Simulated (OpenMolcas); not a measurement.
**Tc⁵⁺ among point charges: CASSCF and CASPT2 levels and susceptibility**

Aim: the splitting of the states of Tc⁵⁺ in the field of 6 point charges, its lowest levels with spin-orbit coupling and its magnetic susceptibility.

Method: state-averaged CASSCF and CASPT2, spin-orbit coupling by RASSI with atomic mean-field integrals. Code: OpenMolcas 26.06.

## (1) The atom as given

```
Species                           : Tc⁵⁺ (technetium, Z = 43, 38 electrons)
Basis                             : ANO-RCC-VDZP [6s5p3d1f], 43 functions
Scalar Hamiltonian                : DKH2, point nucleus
Inactive shells                   : 1s 2s 2p 3s 3p 3d 4s 4p
Active space                      : 2 electrons in 5 orbitals (4d)
Some configurations of this space : 4d²
Orbitals                          : optimised for each spin and parity, averaged over all roots
```

Outer shells as boxes (Hund's rule):

4d2
```
4d [↑ ][↑ ][  ][  ][  ]
```

The ion sits among 6 point charges of -1.7 e arranged as an octahedron (Oh), 2.39 Å from the ion.

The work runs as a chain of OpenMolcas steps in one folder; each step below is one input file. Labels, J, g values, rates, χT and fits are worked out afterwards by a script from the matrices that RASSI stores. The input lists half of the charges; inversion (Group=XYZ) makes the rest.

## (2) GATEWAY and SEWARD: basis and integrals

Contents of a.inp:

```
&GATEWAY
Coord
1

Tc 0.0 0.0 0.0
Basis=ANO-RCC-VDZP
Group=XYZ
NoMove
AngMom=0.0 0.0 0.0
AMFI
XField
3 Angstrom 0
2.390000 0.000000 0.000000 -1.700000
0.000000 2.390000 0.000000 -1.700000
0.000000 0.000000 2.390000 -1.700000
&SEWARD
```

Command:

```
OMP_NUM_THREADS=1 MOLCAS_MEM=1689 MOLCAS_PROJECT=a pymolcas a.inp > a.log
```

Log:

```text
Basis set label: TC.ANO-RCC...6S5P3D1F.

      Electronic valence basis set:
      ------------------
      Associated Effective Charge  43.000000 au
      Associated Actual Charge     43.000000 au
      Nuclear Model: Point charge

      Shell  nPrim  nBasis  Cartesian Spherical Contaminant
         s      21       6        X
         p      18       5        X
         d      13       3                 X
         f       6       1                 X
                  Relativistic Douglas-Kroll-Hess integrals:
                    - DKH order of Hamiltonian: 2
                    - DKH order of Properties : 0
                  Atomic mean-field integrals
```

## (3) CASSCF: triplets of even parity, 10 roots

Contents of a.inp:

```
&RASSCF
FileOrb=start.orb
Symmetry=1
Spin=3
nActEl=2 0 0
Inactive=9 9
Ras2=5 0
CIRoot=10 10 1
SDav=10
CIMx=300
Iter=120 100
PrWF=0.3
OrbListing=Nothing
MaxOrb=0
>>> COPY $Project.JobIph JOB001
```

Command:

```
OMP_NUM_THREADS=1 MOLCAS_MEM=1689 MOLCAS_PROJECT=a pymolcas a.inp > a.log
```

start.orb holds the contracted functions of the basis, ordered by shell, or the orbitals of the step before.

Log (excerpt; [...] marks lines left out):

```text
[...]
      Number of active orbitals                  5
[...]
      Spin quantum number                      1.0
[...]
      Active orbitals                            5   0
[...]
      Number of CSFs                            10
      Number of root(s) required                10
[...]
      Convergence after  7 iterations
[...]
      Natural orbitals and occupation numbers for root  1
      sym 1:   0.920056   0.920056   0.000000   0.079944   0.079944
      Natural orbitals and occupation numbers for root  2
      sym 1:   0.920197   0.079803   0.079803   0.920197  -0.000000
      Natural orbitals and occupation numbers for root  3
      sym 1:   0.145541   0.854459  -0.000000   0.854459   0.145541
::    RASSCF root number  1 Total energy:  -4288.37873339
::    RASSCF root number  2 Total energy:  -4288.37873339
::    RASSCF root number  3 Total energy:  -4288.37873339
[...]
::    RASSCF root number  7 Total energy:  -4288.35510691
::    RASSCF root number  8 Total energy:  -4288.30602547
::    RASSCF root number  9 Total energy:  -4288.30602547
::    RASSCF root number 10 Total energy:  -4288.30602547
```

## (4) CASSCF: singlets of even parity, 15 roots

Contents of a.inp:

```
&RASSCF
FileOrb=start.orb
Symmetry=1
Spin=1
nActEl=2 0 0
Inactive=9 9
Ras2=5 0
CIRoot=15 15 1
SDav=15
CIMx=300
Iter=120 100
PrWF=0.3
OrbListing=Nothing
MaxOrb=0
>>> COPY $Project.JobIph JOB002
```

Log (excerpt; [...] marks lines left out):

```text
[...]
      Number of active orbitals                  5
[...]
      Spin quantum number                      0.0
[...]
      Active orbitals                            5   0
[...]
      Number of CSFs                            15
      Number of root(s) required                15
[...]
      Convergence after  6 iterations
[...]
      Natural orbitals and occupation numbers for root  1
      sym 1:   0.310114   0.687664   0.000200   0.646720   0.355302
      Natural orbitals and occupation numbers for root  2
      sym 1:   0.000479   0.701264   0.295199   0.363456   0.639602
      Natural orbitals and occupation numbers for root  3
      sym 1:   0.634388   0.369975   0.001037   0.720048   0.274552
::    RASSCF root number  1 Total energy:  -4288.31870308
::    RASSCF root number  2 Total energy:  -4288.31870308
::    RASSCF root number  3 Total energy:  -4288.31870308
[...]
::    RASSCF root number 12 Total energy:  -4288.28051137
::    RASSCF root number 13 Total energy:  -4288.27825170
::    RASSCF root number 14 Total energy:  -4288.27825170
::    RASSCF root number 15 Total energy:  -4288.15341400
```

## (5) RASSI: spin-orbit coupling between the states

Contents of a.inp:

```
&RASSI
NrOfJobIphs=2 10 15
1 2 3 4 5 6 7 8 9 10
1 2 3 4 5 6 7 8 9 10 11 12 13 14 15
IphNames
JOB001
JOB002
EJob
SpinOrbit
DIPRint=1.0
SOCoupling=1000.0
Subsets=2
Property=9
'ANGMOM' 1 'ANGMOM' 2 'ANGMOM' 3 'MLTPL  1' 1 'MLTPL  1' 2 'MLTPL  1' 3
'AMFI' 1 'AMFI' 2 'AMFI' 3
SOProperty=3
'ANGMOM' 1 'ANGMOM' 2 'ANGMOM' 3
```

Command:

```
OMP_NUM_THREADS=1 MOLCAS_MEM=1689 MOLCAS_PROJECT=a pymolcas a.inp > a.log
```

Log:

```text
SPIN-FREE ENERGIES:
  (Shifted by EMIN (a.u.) =      -4288.3787333891)

 SF State       Relative EMIN(au)   Rel lowest level(eV)    D:o, cm**(-1)      L_eff

     1             0.0000000000        0.0000000000              0.0000         3.0
     2             0.0000000000        0.0000000000              0.0000         3.0
     3             0.0000000000        0.0000000000              0.0000         3.0
     4             0.0107042441        0.2912773218           2349.3100         3.0
     5             0.0107042441        0.2912773218           2349.3100         3.0
     6             0.0107042441        0.2912773218           2349.3100         3.0
     7             0.0236264835        0.6429093674           5185.4138         3.0
    11             0.0600303067        1.6335078617          13175.1294         2.1
    12             0.0600303067        1.6335078617          13175.1294         2.1
    13             0.0600303067        1.6335078617          13175.1294         2.1
    14             0.0635790706        1.7300746468          13953.9931         2.4
    15             0.0635790706        1.7300746468          13953.9931         2.4
    10             0.0727079179        1.9784832367          15957.5435         1.0
     8             0.0727079179        1.9784832367          15957.5435         1.0
     9             0.0727079179        1.9784832367          15957.5435         1.0
    16             0.0908408953        2.4719066892          19937.2720         3.9
    17             0.0908408953        2.4719066892          19937.2720         3.9
    18             0.0908408953        2.4719066892          19937.2720         3.9
    19             0.0969554378        2.6382918662          21279.2590         4.0
    20             0.0969554378        2.6382918662          21279.2590         4.0
    21             0.0969554378        2.6382918662          21279.2590         4.0
    22             0.0982220200        2.6727573249          21557.2416         4.0
    23             0.1004816879        2.7342460191          22053.1814         3.8
    24             0.1004816879        2.7342460191          22053.1814         3.8
    25             0.2253193937        6.1312530513          49451.8909         0.2
     Dipole printing threshold changed to   1.00000000E+00
Eigenvalues of complex Hamiltonian:
   -----------------------------------
  (Shifted by EMIN (a.u.) =      -4288.3787333891)

 SO State       Relative EMIN(au)   Rel lowest level(eV)    D:o, cm**(-1)     J-value

     1            -0.0086075820        0.0000000001              0.0000         2.0
     2            -0.0086075820        0.0000000000              0.0000         1.2
     3            -0.0065554066        0.0558425390            450.4005         2.0
     4            -0.0065554066        0.0558425389            450.4005         1.6
     5            -0.0065554066        0.0558425390            450.4005         2.0
     6             0.0013974276        0.2722501815           2195.8458         2.4
     7             0.0013974276        0.2722501815           2195.8458         2.4
     8             0.0013974276        0.2722501816           2195.8458         2.7
     9             0.0074869443        0.4379543726           3532.3402         3.2
    10             0.0075448447        0.4395299212           3545.0479         2.3
    11             0.0075448447        0.4395299211           3545.0479         2.3
    12             0.0075448447        0.4395299211           3545.0479         2.3
    13             0.0080854921        0.4542416866           3663.7063         2.4
    14             0.0141956545        0.6205076780           5004.7319         3.5
    15             0.0141956545        0.6205076779           5004.7319         1.9
    16             0.0141956545        0.6205076780           5004.7319         3.5
    17             0.0155640593        0.6577438680           5305.0621         2.8
    18             0.0155640593        0.6577438680           5305.0621         3.4
    19             0.0265546244        0.9568123803           7717.2123         2.9
    20             0.0265546244        0.9568123803           7717.2123         3.3
    21             0.0265546244        0.9568123803           7717.2123         2.9
    22             0.0581947887        1.8177851108          14661.4257         1.8
    23             0.0581947887        1.8177851108          14661.4257         1.8
    24             0.0581947887        1.8177851108          14661.4257         1.2
    25             0.0605421198        1.8816592452          15176.6053         2.1
    26             0.0605421198        1.8816592452          15176.6053         1.4
    27             0.0664786324        2.0431999823          16479.5192         0.1
    28             0.0701130570        2.1420977147          17277.1832         0.7
    29             0.0701130570        2.1420977147          17277.1832         0.7
    30             0.0701130570        2.1420977147          17277.1832         1.0
    31             0.0781172004        2.3599015516          19033.8897         1.2
    32             0.0781172004        2.3599015516          19033.8897         1.8
    33             0.0781172004        2.3599015516          19033.8897         1.8
    34             0.0787714949        2.3777058111          19177.4907         1.3
    35             0.0787714949        2.3777058111          19177.4907         2.1
    36             0.0914350439        2.7222985341          21956.8184         3.2
    37             0.0914350439        2.7222985341          21956.8184         3.0
    38             0.0914350439        2.7222985341          21956.8184         3.0
    39             0.0972802127        2.8813536810          23239.6847         1.6
    40             0.0972802127        2.8813536810          23239.6847         3.8
    41             0.0972802127        2.8813536810          23239.6847         3.8
Weights of the five most important spin-orbit-free states for each spin-orbit state.

 SO State  Total energy (au)           Spin-free states, spin, and weights
 -------------------------------------------------------------------------------------------------------
    1        -0.008608       3 1.0  0.5486    1 1.0  0.1374    2 1.0  0.1372    6 1.0  0.0828    5 1.0  0.0824
    2        -0.008608       2 1.0  0.4116    1 1.0  0.4114    4 1.0  0.1100    5 1.0  0.0280    6 1.0  0.0277
    3        -0.006555       3 1.0  0.4134    2 1.0  0.3217    1 1.0  0.1000    4 1.0  0.0701    6 1.0  0.0482
    4        -0.006555       2 1.0  0.4155    1 1.0  0.4150    6 1.0  0.0713    5 1.0  0.0702    7 1.0  0.0114
    5        -0.006555       3 1.0  0.4171    1 1.0  0.3202    2 1.0  0.0978    4 1.0  0.0713    5 1.0  0.0481
    6         0.001397       3 1.0  0.4090    1 1.0  0.2198    2 1.0  0.1894    4 1.0  0.0903    6 1.0  0.0496
    7         0.001397       3 1.0  0.4090    2 1.0  0.2199    1 1.0  0.1893    4 1.0  0.0903    5 1.0  0.0499
    8         0.001397       1 1.0  0.4091    2 1.0  0.4090    6 1.0  0.0906    5 1.0  0.0900   21 0.0  0.0006
    9         0.007487       1 1.0  0.3321    2 1.0  0.3321    3 1.0  0.3321   22 0.0  0.0034    9 1.0  0.0001
   10         0.007545       6 1.0  0.3392    5 1.0  0.3384    7 1.0  0.1561    1 1.0  0.0785    2 1.0  0.0784
   11         0.007545       4 1.0  0.3391    5 1.0  0.2871    7 1.0  0.1561    3 1.0  0.0785    2 1.0  0.0565
   12         0.007545       4 1.0  0.3385    6 1.0  0.2870    7 1.0  0.1561    3 1.0  0.0784    1 1.0  0.0565
```

These steps took 4.4 s in all on 1 thread, shared host.

States without spin-orbit coupling:

| state | degeneracy | E (cm-1) | free-ion L (%) |
| --- | --- | --- | --- |
| 3T1 | 3 | 0 | F (99) |
| 3T2 | 3 | 2349 | F (100) |
| 3A2 | 1 | 5185 | F (100) |
| 1T2 | 3 | 13175 | D (95) |
| 1E | 2 | 13954 | D (85) |
| 3T1 | 3 | 15958 | P (99) |
| 1T2 | 3 | 19937 | G (95) |
| 1T1 | 3 | 21279 | G (100) |
| 1A1 | 1 | 21557 | G (99) |
| 1E | 2 | 22053 | G (85) |
| 1A1 | 1 | 49452 | S (99) |

With spin-orbit coupling:

```json
{"E (cm-1)": "0.0", "Degeneracy": "2", "Label": "E", "2S+1": "3"}
{"E (cm-1)": "450.4", "Degeneracy": "3", "Label": "T2", "2S+1": "3"}
{"E (cm-1)": "2196", "Degeneracy": "3", "Label": "T1", "2S+1": "3"}
{"E (cm-1)": "3532", "Degeneracy": "1", "Label": "A1", "2S+1": "3"}
{"E (cm-1)": "3545", "Degeneracy": "3", "Label": "T2", "2S+1": "3"}
{"E (cm-1)": "3664", "Degeneracy": "1", "Label": "A2", "2S+1": "3"}
{"E (cm-1)": "5005", "Degeneracy": "3", "Label": "T1", "2S+1": "3"}
{"E (cm-1)": "5305", "Degeneracy": "2", "Label": "E", "2S+1": "3"}
{"E (cm-1)": "7717", "Degeneracy": "3", "Label": "T2", "2S+1": "3"}
{"E (cm-1)": "14661", "Degeneracy": "3", "Label": "T2", "2S+1": "1"}
{"E (cm-1)": "15177", "Degeneracy": "2", "Label": "E", "2S+1": "1"}
{"E (cm-1)": "16480", "Degeneracy": "1", "Label": "A1", "2S+1": "3"}
{"E (cm-1)": "17277", "Degeneracy": "3", "Label": "T1", "2S+1": "3"}
{"E (cm-1)": "19034", "Degeneracy": "3", "Label": "T2", "2S+1": "3"}
{"E (cm-1)": "19177", "Degeneracy": "2", "Label": "E", "2S+1": "3"}
{"E (cm-1)": "21957", "Degeneracy": "3", "Label": "T2", "2S+1": "1"}
{"E (cm-1)": "23240", "Degeneracy": "3", "Label": "T1", "2S+1": "1"}
{"E (cm-1)": "23519", "Degeneracy": "1", "Label": "A1", "2S+1": "1"}
{"E (cm-1)": "24101", "Degeneracy": "2", "Label": "E", "2S+1": "1"}
{"E (cm-1)": "51567", "Degeneracy": "1", "Label": "A1", "2S+1": "1"}
```

Powder χT (cm³ K/mol): 0.00 at 2 K, 0.00 at 5 K, 0.00 at 10 K, 0.01 at 20 K, 0.02 at 50 K, 0.05 at 100 K, 0.08 at 150 K, 0.11 at 200 K, 0.14 at 250 K, 0.17 at 300 K.

A ligand-field fit to the states below 45000 cm-1 gives 10Dq = 2854 cm-1, B = 939 cm-1 and C = 3826 cm-1 (C/B = 4.07), with a deviation of 12 cm-1.

Orbitals of the lowest block (energies include the constant potential of the surroundings):

| shell | space | energy (hartree) | mean occupation | ⟨r²⟩ (bohr²) |
| --- | --- | --- | --- | --- |
| 1s | inactive | -777.5637 | 2.000 | 0.00155 |
| 2s | inactive | -114.0164 | 2.000 | 0.0262 |
| 2p | inactive | -101.8838 | 6.000 | 0.0207 |
| 3s | inactive | -21.2534 | 2.000 | 0.195 |
| 3p | inactive | -17.1523 | 6.000 | 0.199 |
| 3d | inactive | -10.4924 | 10.000 | 0.189 |
| 4s | inactive | -3.3495 | 2.000 | 1.25 |
| 4p | inactive | -2.0647 | 6.000 | 1.45 |
| 4d | RAS2 |  | 2.000 | 2.32 |

(Part 1 of 2 ends here.)
